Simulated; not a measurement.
# AlBO3: a line through an energy map

Aim: follow the energy of AlBO3 (R-3c, No. 167; 10 atoms in the cell) along one coordinate, c/a of the conventional cell, with the other held at volume per atom = 9.135 Å³.

Computed with an electronic-structure code (DFT PBE, scalar-relativistic, plane waves, PAW, unless a step's input says otherwise).

39 further runs of the same task are left out: 39 set aside as unsound or not needed.

## 1. The starting structure

Symmetry: R-3c, No. 167, trigonal system. The conventional cell has a = 4.505 Å, b = 4.505 Å, c = 13.921 Å, α = 90.00°, β = 90.00°, γ = 120.00°. Al (site symmetry -3) has 6 O at 1.95 Å as nearest neighbours. B (site symmetry 32) has 3 O at 1.39 Å as nearest neighbours. O (site symmetry 2) is surrounded by 1 B at 1.39 Å and 2 Al at 1.95 Å.

Coordinates:

```cif
data_structure
_symmetry_space_group_name_H-M 'P 1'
_symmetry_Int_Tables_number 1
_cell_length_a 5.3197
_cell_length_b 5.3197
_cell_length_c 5.3197
_cell_angle_alpha 50.104
_cell_angle_beta 50.104
_cell_angle_gamma 50.104
_cell_volume 81.57
loop_
_atom_site_label
_atom_site_type_symbol
_atom_site_fract_x
_atom_site_fract_y
_atom_site_fract_z
_atom_site_occupancy
Al1 Al 0.50000 0.50000 0.50000 1
Al2 Al 0.00000 0.00000 0.00000 1
B1 B 0.75000 0.75000 0.75000 1
B2 B 0.25000 0.25000 0.25000 1
O1 O 0.44229 0.05771 0.75000 1
O2 O 0.75000 0.44229 0.05771 1
O3 O 0.05771 0.75000 0.44229 1
O4 O 0.55771 0.94229 0.25000 1
O5 O 0.25000 0.55771 0.94229 1
O6 O 0.94229 0.25000 0.55771 1
```

This cell was relaxed beforehand with the same method: volume 8.16 Å³/atom, gap on the mesh 5.87 eV.

## 2. The scan

The energy is mapped over volume and the cell's shape.

- volume per atom: 9 values from 6.852 to 9.462 Å³
- c/a of the conventional cell: 9 values from 2.576 to 3.707

Nothing else is relaxed (fractional coordinates fixed). Energies count from the relaxed crystal. Points are written as (first, second).

## 3. The run at (9.135 Å³, 2.696)

input.yaml

```yaml
crystal:
  lattice:
    - [2.4481639936, 1.4134481406, 4.3998403292]
    - [-2.4481639936, 1.4134481406, 4.3998403292]
    - [0.0, -2.8268962815, 4.3998403292]
  atoms:
    - { symbol: Al, position: [0.5, 0.5, 0.5] }
    - { symbol: Al, position: [0.0, 0.0, 0.0] }
    - { symbol: B, position: [0.75, 0.75, 0.75] }
    - { symbol: B, position: [0.25, 0.25, 0.25] }
    - { symbol: O, position: [0.4422870124, 0.0577129876, 0.75] }
    - { symbol: O, position: [0.75, 0.4422870124, 0.0577129876] }
    - { symbol: O, position: [0.0577129876, 0.75, 0.4422870124] }
    - { symbol: O, position: [0.5577129876, 0.9422870124, 0.25] }
    - { symbol: O, position: [0.25, 0.5577129876, 0.9422870124] }
    - { symbol: O, position: [0.9422870124, 0.25, 0.5577129876] }
basis:
  ecutwfc: 520.0
kpoints:
  mp_grid: { grid: [9, 9, 9] }
hamiltonian:
  xc: pbe
scf:
  occupations: { method: gaussian, width: 0.05 }
output:
  forces: true
  stress: true
  eigenvalues: true
```

On the command line:

```bash
$ dft run input.yaml --threads 2 --pin off --max-ram 4096MiB --backend cpu --events-out ev --progress --plain --runs-dir out
```

The log of the run (excerpt; [...] marks lines left out):

```text
Warning: RAYON_NUM_THREADS=2 ignored (pool sized by the plan → 2); use --threads N
[...]
Pseudopotentials: kind: paw
Pseudopotential: Al, paw, valence charge 3, recommended cutoff 420 eV (normal), Al.paw
Pseudopotential: B, paw, valence charge 3, recommended cutoff 420 eV (normal), B.paw
Pseudopotential: O, paw, valence charge 6, recommended cutoff 420 eV (normal), O.paw
Functional definition: PBE
[...]
Crystal: 10 atoms, lattice volume = 91.350 Å³
Basis set: ecut = 520 eV, 2429 PW (Γ), exchange–correlation on 80×80×80 points (8 copies of the dense FFT grid, shifted against one another)
Bands: 34, of which v1, the nominal top of the filled ones, is band 24 counted from 1 (23 counted from 0)
Symmetry: 12 space group operations
Space group: R-3c (ITA 167), of the structure as read, at distance tolerance 4.5e-5 Å
k-points: 85 of 729
[...]
SCF iter   1: F=—  HF=-4801.000990 eV  |F-HF|=—  |Δ(HF+E_count)|=         —  Δρ=2.27e-3  dr2=2.13e-3  ethr=1.77e-3  ⟨swp⟩=6.7  Hψ=13807  notcnv=0  defer=53
[...]
SCF iter   6: F=-4801.003466 eV  HF=-4801.003466 eV  |F-HF|=6.23e-9  |Δ(HF+E_count)|=   1.27e-7  Δρ=3.78e-6  dr2=6.28e-9  ethr=2.08e-10  ⟨swp⟩=9.3  Hψ=11838  notcnv=0
[...]
SCF converged after 6 iterations
Free energy (F): -4801.003466 eV
[...]
E sigma→0 (E₀):  -4801.003466 eV
Fermi energy:    7.995068 eV
[...]
--- Forces (eV/Å), atoms counted from 1 ---
  atom   1  Al    -0.00000000    -0.00000000     0.00000000
  atom   2  Al     0.00000000     0.00000000    -0.00000000
  atom   3  B      0.00000000     0.00000000     0.00000000
  atom   4  B     -0.00000000     0.00000000     0.00000000
  atom   5  O      2.40595837    -0.00000000     0.00000000
  atom   6  O     -1.20297918     2.08362107     0.00000000
  atom   7  O     -1.20297918    -2.08362107    -0.00000000
  atom   8  O     -2.40595837    -0.00000000     0.00000000
[...]
--- Stress (GPa, compression-positive) ---
      -47.281194      -0.000000      -0.000000
        0.000000     -47.281194      -0.000000
        0.000000      -0.000000       4.962427
  P = ⅓ Tr σ = -29.8667 GPa (-298.667 kbar)
--- Band table (eV; the first three rows and the last of 85) ---
[...]
```

Run time: 7.8 s. Hardware: 2 threads of Arm Neoverse V2, shared host; peak memory 0.55 GiB.

Energy on the map's scale: 248 meV/atom.

## 4. Point (9.135 Å³, 2.821)

input.yaml: that of step 3 with these lines changed.

```diff
@@ -2,5 +2,5 @@
   lattice:
-    - [2.4481639936, 1.4134481406, 4.3998403292]
-    - [-2.4481639936, 1.4134481406, 4.3998403292]
-    - [0.0, -2.8268962815, 4.3998403292]
+    - [2.4113114384, 1.392171308, 4.5353553074]
+    - [-2.4113114384, 1.392171308, 4.5353553074]
+    - [0.0, -2.7843426162, 4.5353553074]
   atoms:
```

On the command line:

```bash
$ dft run input.yaml --threads 2 --pin off --max-ram 4096MiB --backend cpu --events-out ev --progress --plain --runs-dir out
```

The log of the run (excerpt; [...] marks lines left out):

```text
[...]
SCF converged after 6 iterations
Free energy (F): -4801.803755 eV
[...]
E sigma→0 (E₀):  -4801.803755 eV
Fermi energy:    8.016602 eV
[...]
--- Forces (eV/Å), atoms counted from 1 ---
  atom   1  Al    -0.00000000     0.00000000     0.00000000
  atom   2  Al    -0.00000000    -0.00000000    -0.00000000
  atom   3  B      0.00000000     0.00000000    -0.00000000
  atom   4  B     -0.00000000    -0.00000000     0.00000000
  atom   5  O      2.09056577    -0.00000000     0.00000000
  atom   6  O     -1.04528288     1.81048306     0.00000000
  atom   7  O     -1.04528288    -1.81048306    -0.00000000
  atom   8  O     -2.09056577     0.00000000    -0.00000000
[...]
--- Stress (GPa, compression-positive) ---
      -41.151922       0.000000      -0.000000
        0.000000     -41.151922      -0.000000
       -0.000000      -0.000000      -1.011699
  P = ⅓ Tr σ = -27.7718 GPa (-277.718 kbar)
--- Band table (eV; the first three rows and the last of 85) ---
[...]
```

Wall time 7.8 s (2 threads of Arm Neoverse V2, shared host); peak memory 0.55 GiB.

That is 168 meV/atom from the zero.

## 5. The same system, input altered

input.yaml: that of step 4 with these lines changed.

```diff
@@ -17,3 +17,3 @@
 basis:
-  ecutwfc: 520.0
+  ecutrho_ratio: 12
 kpoints:
@@ -26,3 +26,5 @@
   forces: true
+  eigenvalues: true
   stress: true
-  eigenvalues: true
+accuracy: low
+total_charge: 1
```

On the command line:

```bash
$ dft run input.yaml --threads 2 --pin off --max-ram 4096MiB --backend cpu --events-out ev --progress --plain --runs-dir out
```

The log of the run (excerpt; [...] marks lines left out):

```text
Warning: RAYON_NUM_THREADS=2 ignored (pool sized by the plan → 2); use --threads N
[...]
[... 5 set-up lines as earlier in the session ...]
[...]
Crystal: 10 atoms, lattice volume = 91.350 Å³
Basis set: ecut = 420 eV, 1749 PW (Γ), exchange–correlation on 128×128×128 points (8 copies of the dense FFT grid, shifted against one another)
Bands: 34, of which v1, the nominal top of the filled ones, is band 24 counted from 1 (23 counted from 0)
[... 2 set-up lines as earlier in the session ...]
k-points: 85 of 729
[...]
SCF converged after 7 iterations
Free energy (F): -4807.266681 eV
[...]
E sigma→0 (E₀):  -4807.258935 eV
Entropy (-TS):   -0.015492 eV (-1.549 meV/atom)
Fermi energy:    5.287307 eV
[...]
--- Forces (eV/Å), atoms counted from 1 ---
  atom   1  Al     0.00000000     0.00000000     0.00000000
  atom   2  Al    -0.00000000     0.00000000    -0.00000000
  atom   3  B      0.00000000     0.00000000    -0.00000000
  atom   4  B     -0.00000000    -0.00000000     0.00000000
  atom   5  O      2.02733771    -0.00000000     0.00000000
  atom   6  O     -1.01366886     1.75572596     0.00000000
  atom   7  O     -1.01366886    -1.75572596    -0.00000000
  atom   8  O     -2.02733771     0.00000000    -0.00000000
[...]
--- Stress (GPa, compression-positive) ---
      -31.352539      -0.000000       0.000000
       -0.000000     -31.352539      -0.000000
        0.000000      -0.000000      -0.242413
  P = ⅓ Tr σ = -20.9825 GPa (-209.825 kbar)
--- Band table (eV; the first three rows and the last of 85) ---
[...]
```

It took 8 s on 2 threads of Arm Neoverse V2, shared host; peak memory 0.68 GiB.

## 6. A look at that input

This run ends as converged. That alone doesn't make the input a sound one.

In the input, total_charge is 1. The net charge is not the one intended, so the run treats another number of electrons.

The way back: delete total_charge (the default then holds).

```
    run     ending   energy change  pressure (GPa)  gap (eV)  force (eV/Å)  cycles   time
 step 4  converged               -           -27.8      4.49          2.09       6  7.8 s
altered  converged  not comparable           -21.0      0.00          2.03       7    8 s
```

A change of charge puts the total energy on another scale; the pressure goes from -27.8 to -21.0 GPa, the Fermi level moves into a band, so no gap parts filled from empty levels (it was 4.49 eV) and the largest force goes from 2.09 to 2.03 eV/Å. The numerical grids, accuracy level and cutoff changed too.

## 7. Grid point (9.135 Å³, 2.953)

input.yaml: that of step 4 with these lines changed.

```diff
@@ -2,5 +2,5 @@
   lattice:
-    - [2.4113114384, 1.392171308, 4.5353553074]
-    - [-2.4113114384, 1.392171308, 4.5353553074]
-    - [0.0, -2.7843426162, 4.5353553074]
+    - [2.375025029, 1.3712213398, 4.6749992672]
+    - [-2.375025029, 1.3712213398, 4.6749992672]
+    - [0.0, -2.7424426798, 4.6749992671]
   atoms:
```

On the command line:

```bash
$ dft run input.yaml --threads 2 --pin off --max-ram 4096MiB --backend cpu --events-out ev --progress --plain --runs-dir out
```

The log of the run (excerpt; [...] marks lines left out):

```text
[...]
SCF converged after 6 iterations
Free energy (F): -4802.386646 eV
[...]
E sigma→0 (E₀):  -4802.386646 eV
Fermi energy:    8.019003 eV
[...]
--- Forces (eV/Å), atoms counted from 1 ---
  atom   1  Al     0.00000000    -0.00000000    -0.00000000
  atom   2  Al     0.00000000    -0.00000000     0.00000000
  atom   3  B     -0.00000000    -0.00000000     0.00000000
  atom   4  B      0.00000000     0.00000000     0.00000000
  atom   5  O      1.70074863     0.00000000     0.00000000
  atom   6  O     -0.85037431     1.47289152     0.00000000
  atom   7  O     -0.85037431    -1.47289152    -0.00000000
  atom   8  O     -1.70074863     0.00000000    -0.00000000
[...]
--- Stress (GPa, compression-positive) ---
      -34.276070       0.000000       0.000000
        0.000000     -34.276070      -0.000000
        0.000000      -0.000000      -7.136457
  P = ⅓ Tr σ = -25.2295 GPa (-252.295 kbar)
--- Band table (eV; the first three rows and the last of 85) ---
[...]
```

It took 7.3 s on 2 threads of Arm Neoverse V2, shared host; peak memory 0.57 GiB.

On the map this point reads 110 meV/atom.

(Continued in part 2 of 2.)
